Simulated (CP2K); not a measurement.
# A workflow on C2HCl5 (pentachloroethane)

We compute a geometry optimisation (singlet C2HCl5, MNDO), then energy and forces (doublet [C2HCl5]+, MNDO), then a geometry optimisation (doublet [C2HCl5]+, MNDO) of C2HCl5 and its partners. 

The calculation is run with CP2K 2026.2.

**Experimental background.**

CRC Handbook of Chemistry and Physics quotes, for the gas at 298.15 K: heat of formation -33.9 kcal/mol.

How close the calculation comes is told at the end.

### 1 The structure to begin with

C2HCl5: 8 atoms, total charge 0, spin state singlet. SMILES: `ClC(Cl)C(Cl)(Cl)Cl`. The shape is that of a GFN2-xTB optimisation. The run starts from this shape.

Bond lengths: Cl1–C2 1.771 Å, C2–Cl3 1.771 Å, C2–C4 1.523 Å, C4–Cl5 1.767 Å, C4–Cl6 1.777 Å, C4–Cl7 1.776 Å, C2–H8 1.093 Å. Some angles: Cl1–C2–Cl3 110.1°, Cl1–C2–C4 109.7°, Cl3–C2–C4 109.7°, C2–C4–Cl5 111.0°, C2–C4–Cl6 109.0°, C2–C4–Cl7 109.1°, Cl5–C4–Cl6 109.5°, Cl5–C4–Cl7 109.6°, Cl6–C4–Cl7 108.7°, Cl1–C2–H8 108.4°.

### 2 A structure relaxation at MNDO (run 1)

The input, qs.inp:

```
&GLOBAL
   PROJECT_NAME qs
   RUN_TYPE GEO_OPT
   PRINT_LEVEL LOW
&END

&FORCE_EVAL
   METHOD Quickstep
   &DFT
      CHARGE 0
      MULTIPLICITY 1
      &QS
         METHOD MNDO
         EPS_DEFAULT 1.0E-10
         &SE
            &COULOMB
               CUTOFF [angstrom] 50
               RC_RANGE [angstrom] 0
            &END
            &EXCHANGE
               CUTOFF [angstrom] 50
               RC_RANGE [angstrom] 0
            &END
         &END
      &END
      &POISSON
         PERIODIC NONE
         POISSON_SOLVER ANALYTIC
      &END
      &SCF
         SCF_GUESS ATOMIC
         EPS_SCF 1.0E-07
         MAX_SCF 150
         ADDED_MOS 2
         &DIAGONALIZATION
            ALGORITHM STANDARD
         &END
         &MIXING
            METHOD DIRECT_P_MIXING
            ALPHA 0.4
         &END
      &END
      &PRINT
         &MOMENTS
            PERIODIC F
            REFERENCE COM
            MAX_MOMENT 1
         &END
         &MULLIKEN OFF
         &END
         &HIRSHFELD OFF
         &END
      &END
   &END
   &SUBSYS
      &CELL
         ABC [angstrom] 15.1 14.9 15.8
         PERIODIC NONE
      &END
      &COORD
         SCALED T
         Cl   0.43658709   0.48622617   0.62047785
         C    0.45095464   0.50439329   0.51057848
         Cl   0.39884536   0.41767450   0.45235063
         C    0.54937781   0.50689128   0.48951899
         Cl   0.60115464   0.40428054   0.51583861
         Cl   0.56231887   0.52784497   0.37952215
         Cl   0.59998974   0.59571946   0.54675000
         H    0.41943940   0.56803557   0.49394051
      &END
   &END
&END

&MOTION
   &GEO_OPT
      OPTIMIZER BFGS
      MAX_ITER 100
      MAX_FORCE 4.5E-04
      RMS_FORCE 3.0E-04
   &END
   &PRINT
      &TRAJECTORY
         &EACH
            GEO_OPT 1
         &END
      &END
      &FORCES ON
         &EACH
            GEO_OPT 1
         &END
      &END
      &RESTART OFF
      &END
      &RESTART_HISTORY OFF
      &END
   &END
&END
```

The run is started by

```bash
$ OMP_NUM_THREADS=1 cp2k.psmp -i qs.inp -o qs.out
```

Log:

```text
CP2K| version string:                                       CP2K version 2026.2
 CP2K| Input file name                                                    qs.inp

[... 112 lines left out ...]
  Heat of formation [kcal/mol]:                               -29.98611422687647
[... 78 lines left out ...]
 OPT| Convergence limit for maximum step size                       0.0030000000
[... 61 lines left out ...]
 SE_DIPOLE| Derivative [a.u.]       0.00000000       0.00000000       0.00000000
[... 79 lines left out ...]
 SE_DIPOLE| Moment [a.u.]           0.22956531      -0.40003390       0.10424777
[... 75 lines left out ...]
  Heat of formation [kcal/mol]:                               -33.06428828536097
[... 69 lines left out ...]
  *** SCF run converged in    13 steps ***
[... 44 lines left out ...]
 OPT| RMS gradient is converged                                              YES
[... 72 lines left out ...]
 OPT| Maximum gradient is converged                                          YES
[... 60 lines left out ...]
 SE_DIPOLE| Derivative [a.u.]       0.00000000       0.00000000       0.00000000
[... 29 lines left out ...]
 -------------------------------------------------------------------------------
```

Wall time 0.71 s (1 thread of Arm Neoverse N1, shared host); peak memory 0.14 GiB.

The path in brief:

```tsv
step	energy from the first frame kept (eV)	largest force (eV/Å)
1	0.0000	0.2902
2	-0.0154	0.0919
3	-0.0166	0.0515
4	-0.0171	0.0308
5	-0.0173	0.0135
6	-0.0173	0.0054
7	-0.0173	0.0054
```

After the run. Bond lengths: Cl1–C2 1.790 Å, C2–Cl3 1.790 Å, C2–C4 1.553 Å, C4–Cl5 1.785 Å, C4–Cl6 1.794 Å, C4–Cl7 1.794 Å, C2–H8 1.110 Å. Some angles: Cl1–C2–Cl3 108.2°, Cl1–C2–C4 112.6°, Cl3–C2–C4 112.6°, C2–C4–Cl5 113.2°, C2–C4–Cl6 110.2°, C2–C4–Cl7 110.2°, Cl5–C4–Cl6 108.1°, Cl5–C4–Cl7 108.1°, Cl6–C4–Cl7 106.8°, Cl1–C2–H8 106.4°.

### 3 The doublet cation: energy and forces at MNDO (run 2)

The input, job.inp:

```
&FORCE_EVAL
    METHOD QUICKSTEP
    &DFT
        CHARGE 1
        MULTIPLICITY 2
        UKS T
        &QS
            METHOD MNDO
            EPS_DEFAULT 1.0E-10
            &SE
                &COULOMB
                    CUTOFF [angstrom] 50
                    RC_RANGE [angstrom] 0
                &END COULOMB
                &EXCHANGE
                    CUTOFF [angstrom] 50
                    RC_RANGE [angstrom] 0
                &END EXCHANGE
            &END SE
        &END QS
        &POISSON
            PERIODIC NONE
            POISSON_SOLVER ANALYTIC
        &END POISSON
        &SCF
            SCF_GUESS ATOMIC
            EPS_SCF 1.0E-07
            MAX_SCF 150
            &DIAGONALIZATION
                ALGORITHM STANDARD
            &END DIAGONALIZATION
            &MIXING
                METHOD DIRECT_P_MIXING
                ALPHA 0.4
            &END MIXING
        &END SCF
        &PRINT
            &MOMENTS
                PERIODIC F
                REFERENCE COM
                MAX_MOMENT 1
            &END MOMENTS
            &MO ON
                ENERGIES T
                OCCUPATION_NUMBERS T
                NDIGITS 6
                &EACH
                    QS_SCF 0
                &END EACH
                ADD_LAST NUMERIC
            &END MO
            &HIRSHFELD OFF
            &END HIRSHFELD
        &END PRINT
    &END DFT
    &SUBSYS
        &CELL
            ABC [angstrom] 15.2 14.9 15.8
            PERIODIC NONE
        &END CELL
        &COORD
            SCALED T
            Cl   0.43075740   0.48539466   0.62145753
            C    0.45046661   0.50250473   0.51096525
            Cl   0.39327839   0.41697097   0.45355848
            C    0.55007674   0.50578909   0.48919304
            Cl   0.60672161   0.40420681   0.51415361
            Cl   0.56499622   0.52804567   0.37854247
            Cl   0.60229247   0.59579319   0.54542867
            H    0.41834280   0.56703909   0.49421443
        &END COORD
    &END SUBSYS
    &PRINT
        &FORCES ON
        &END FORCES
    &END PRINT
&END FORCE_EVAL

&GLOBAL
    PROJECT_NAME job
    RUN_TYPE ENERGY_FORCE
    PRINT_LEVEL MEDIUM
&END GLOBAL
```

The run is started by

```bash
$ OMP_NUM_THREADS=1 cp2k.psmp -i job.inp > job.out 2>&1
```

Log:

```text
CP2K| version string:                                       CP2K version 2026.2
 CP2K| Input file name                                                   job.inp

[... 158 lines left out ...]
  Step     Update method      Time    Convergence         Total energy    Change
[... 30 lines left out ...]
  Total energy [eV]:                                        -2030.55166909497757
[... 2 lines left out ...]
  Heat of formation [kcal/mol]:                               260.81756244572847
[... 5 lines left out ...]
 *  \___/     SCF run NOT converged. To continue the calculation regardless,   *
 *    |             please set the keyword IGNORE_CONVERGENCE_FAILURE.         *
[... 5 lines left out ...]
 ===== Routine Calling Stack =====

            4 scf_env_do_scf
            3 qs_energies
            2 qs_forces
            1 CP2K

Program received signal SIGABRT: Process abort signal.

Backtrace for this error:
#0  0x5eebf47ff957 in ???
#1  0x5eec150b4cac in __pthread_kill_implementation
#2  0x5eec1505bfb7 in raise
#3  0x5eec15045d37 in abort
#4  0x5eebf4ed2d83 in ???
#5  0x5eebf4ed4297 in ???
#6  0x5eebf5da99ab in ???
#7  0x5eebf5db3c7b in ???
#8  0x5eebf5c2555b in ???
#9  0x5eebf4ab4d13 in ???
#10  0x5eebf48aa0cf in ???
#11  0x5eebf518745f in ???
#12  0x5eebf5189d0b in ???
#13  0x5eebf48a0db3 in ???
#14  0x5eebf489ef13 in ???
#15  0x5eec15046573 in __libc_start_call_main
#16  0x5eec15046657 in __libc_start_main_impl
#17  0x5eebf489f06f in ???
#18  0xffffffffffffffff in ???
```

Wall time 0.85 s (1 thread of Arm Neoverse N1, shared host); peak memory 0.14 GiB.

No converged result was reached.

### 4 The doublet cation: a structure relaxation at MNDO (run 3)

The input, calc.inp:

```
&GLOBAL
   PROJECT_NAME calc
   RUN_TYPE GEO_OPT
   PRINT_LEVEL LOW
&END GLOBAL

&FORCE_EVAL
   METHOD QS
   &DFT
      CHARGE 1
      MULTIPLICITY 2
      LSD T
      &QS
         METHOD MNDO
         EPS_DEFAULT 1.0E-10
         &SE
            &COULOMB
               CUTOFF [angstrom] 50
               RC_RANGE [angstrom] 0
            &END COULOMB
            &EXCHANGE
               CUTOFF [angstrom] 50
               RC_RANGE [angstrom] 0
            &END EXCHANGE
         &END SE
      &END QS
      &POISSON
         PERIODIC NONE
         POISSON_SOLVER ANALYTIC
      &END POISSON
      # SCF settings
      &SCF
         SCF_GUESS ATOMIC
         EPS_SCF 1.0E-07
         MAX_SCF 150
         &DIAGONALIZATION
            ALGORITHM STANDARD
         &END DIAGONALIZATION
         &MIXING
            METHOD DIRECT_P_MIXING
            ALPHA 0.4
         &END MIXING
      &END SCF
      # extra output
      &PRINT
         &MOMENTS
            PERIODIC F
            REFERENCE COM
            MAX_MOMENT 1
         &END MOMENTS
         &MULLIKEN OFF
         &END MULLIKEN
         &HIRSHFELD OFF
         &END HIRSHFELD
      &END PRINT
   &END DFT
   # atoms, cell and kinds
   &SUBSYS
      &CELL
         ABC 15.2 14.9 15.8
         PERIODIC NONE
      &END CELL
      &COORD
         SCALED T
         Cl   0.43075740   0.48539466   0.62145753
         C    0.45046661   0.50250473   0.51096525
         Cl   0.39327839   0.41697097   0.45355848
         C    0.55007674   0.50578909   0.48919304
         Cl   0.60672161   0.40420681   0.51415361
         Cl   0.56499622   0.52804567   0.37854247
         Cl   0.60229247   0.59579319   0.54542867
         H    0.41834280   0.56703909   0.49421443
      &END COORD
   &END SUBSYS
&END FORCE_EVAL

&MOTION
   &GEO_OPT
      OPTIMIZER BFGS
      MAX_ITER 100
      MAX_FORCE 4.5E-04
      RMS_FORCE 3.0E-04
   &END GEO_OPT
   &PRINT
      &TRAJECTORY
         &EACH
            GEO_OPT 1
         &END EACH
      &END TRAJECTORY
      &FORCES ON
         &EACH
            GEO_OPT 1
         &END EACH
      &END FORCES
      &RESTART OFF
      &END RESTART
      &RESTART_HISTORY OFF
      &END RESTART_HISTORY
   &END PRINT
&END MOTION
```

The run is started by

```bash
$ OMP_NUM_THREADS=1 cp2k.psmp calc.inp > calc.out
```

Log:

```text
CP2K| version string:                                       CP2K version 2026.2
 CP2K| Input file name                                                  calc.inp

[... 86 lines left out ...]
  Step     Update method      Time    Convergence         Total energy    Change
[... 30 lines left out ...]
  Total energy [eV]:                                        -2030.55166909497757
[... 2 lines left out ...]
  Heat of formation [kcal/mol]:                               260.81756244572847
[... 5 lines left out ...]
 *  \___/     SCF run NOT converged. To continue the calculation regardless,   *
 *    |             please set the keyword IGNORE_CONVERGENCE_FAILURE.         *
 *  O/|                                                                        *
 * /| |                                                                        *
 * / \                                                            qs_scf.F:702 *
 *******************************************************************************

 ===== Routine Calling Stack =====

            7 scf_env_do_scf
            6 qs_energies
            5 qs_forces
            4 cp_eval_at
            3 geoopt_bfgs
            2 cp_geo_opt
            1 CP2K

Program received signal SIGABRT: Process abort signal.

Backtrace for this error:
#0  0x532177e1f957 in ???
#1  0x5321986d4cac in __pthread_kill_implementation
#2  0x53219867bfb7 in raise
#3  0x532198665d37 in abort
#4  0x5321784f2d83 in ???
#5  0x5321784f4297 in ???
#6  0x5321793c99ab in ???
#7  0x5321793d3c7b in ???
#8  0x53217924555b in ???
#9  0x5321780d4d13 in ???
#10  0x532177eca0cf in ???
#11  0x53217999f98b in ???
#12  0x53217a6614c3 in ???
#13  0x53217999ed83 in ???
#14  0x5321787a6f57 in ???
#15  0x5321787a9d0b in ???
#16  0x532177ec0db3 in ???
#17  0x532177ebef13 in ???
#18  0x532198666573 in __libc_start_call_main
#19  0x532198666657 in __libc_start_main_impl
#20  0x532177ebf06f in ???
#21  0xffffffffffffffff in ???
```

It took 0.85 s on 1 thread of Arm Neoverse N1, shared host; peak memory 0.14 GiB.

No converged result was reached.

### 5 What came out

| quantity | value |
| --- | --- |
| run 1, MNDO: total energy at the end | -75.08974 Eh |
| run 1, MNDO: dipole moment | 1.17 D |
| run 1, MNDO: heat of formation | -33.1 kcal/mol |
| doublet cation, run 2 | no result (not converged) |
| doublet cation, run 3 | no result (not converged) |

**Reading.** The optimisation (run 1, MNDO) took 6 steps. The measured heat of formation at 298 K is -33.9 kcal/mol (CRC Handbook of Chemistry and Physics); the method is off by +0.9 kcal/mol. 2 of the 3 runs gave no usable result.
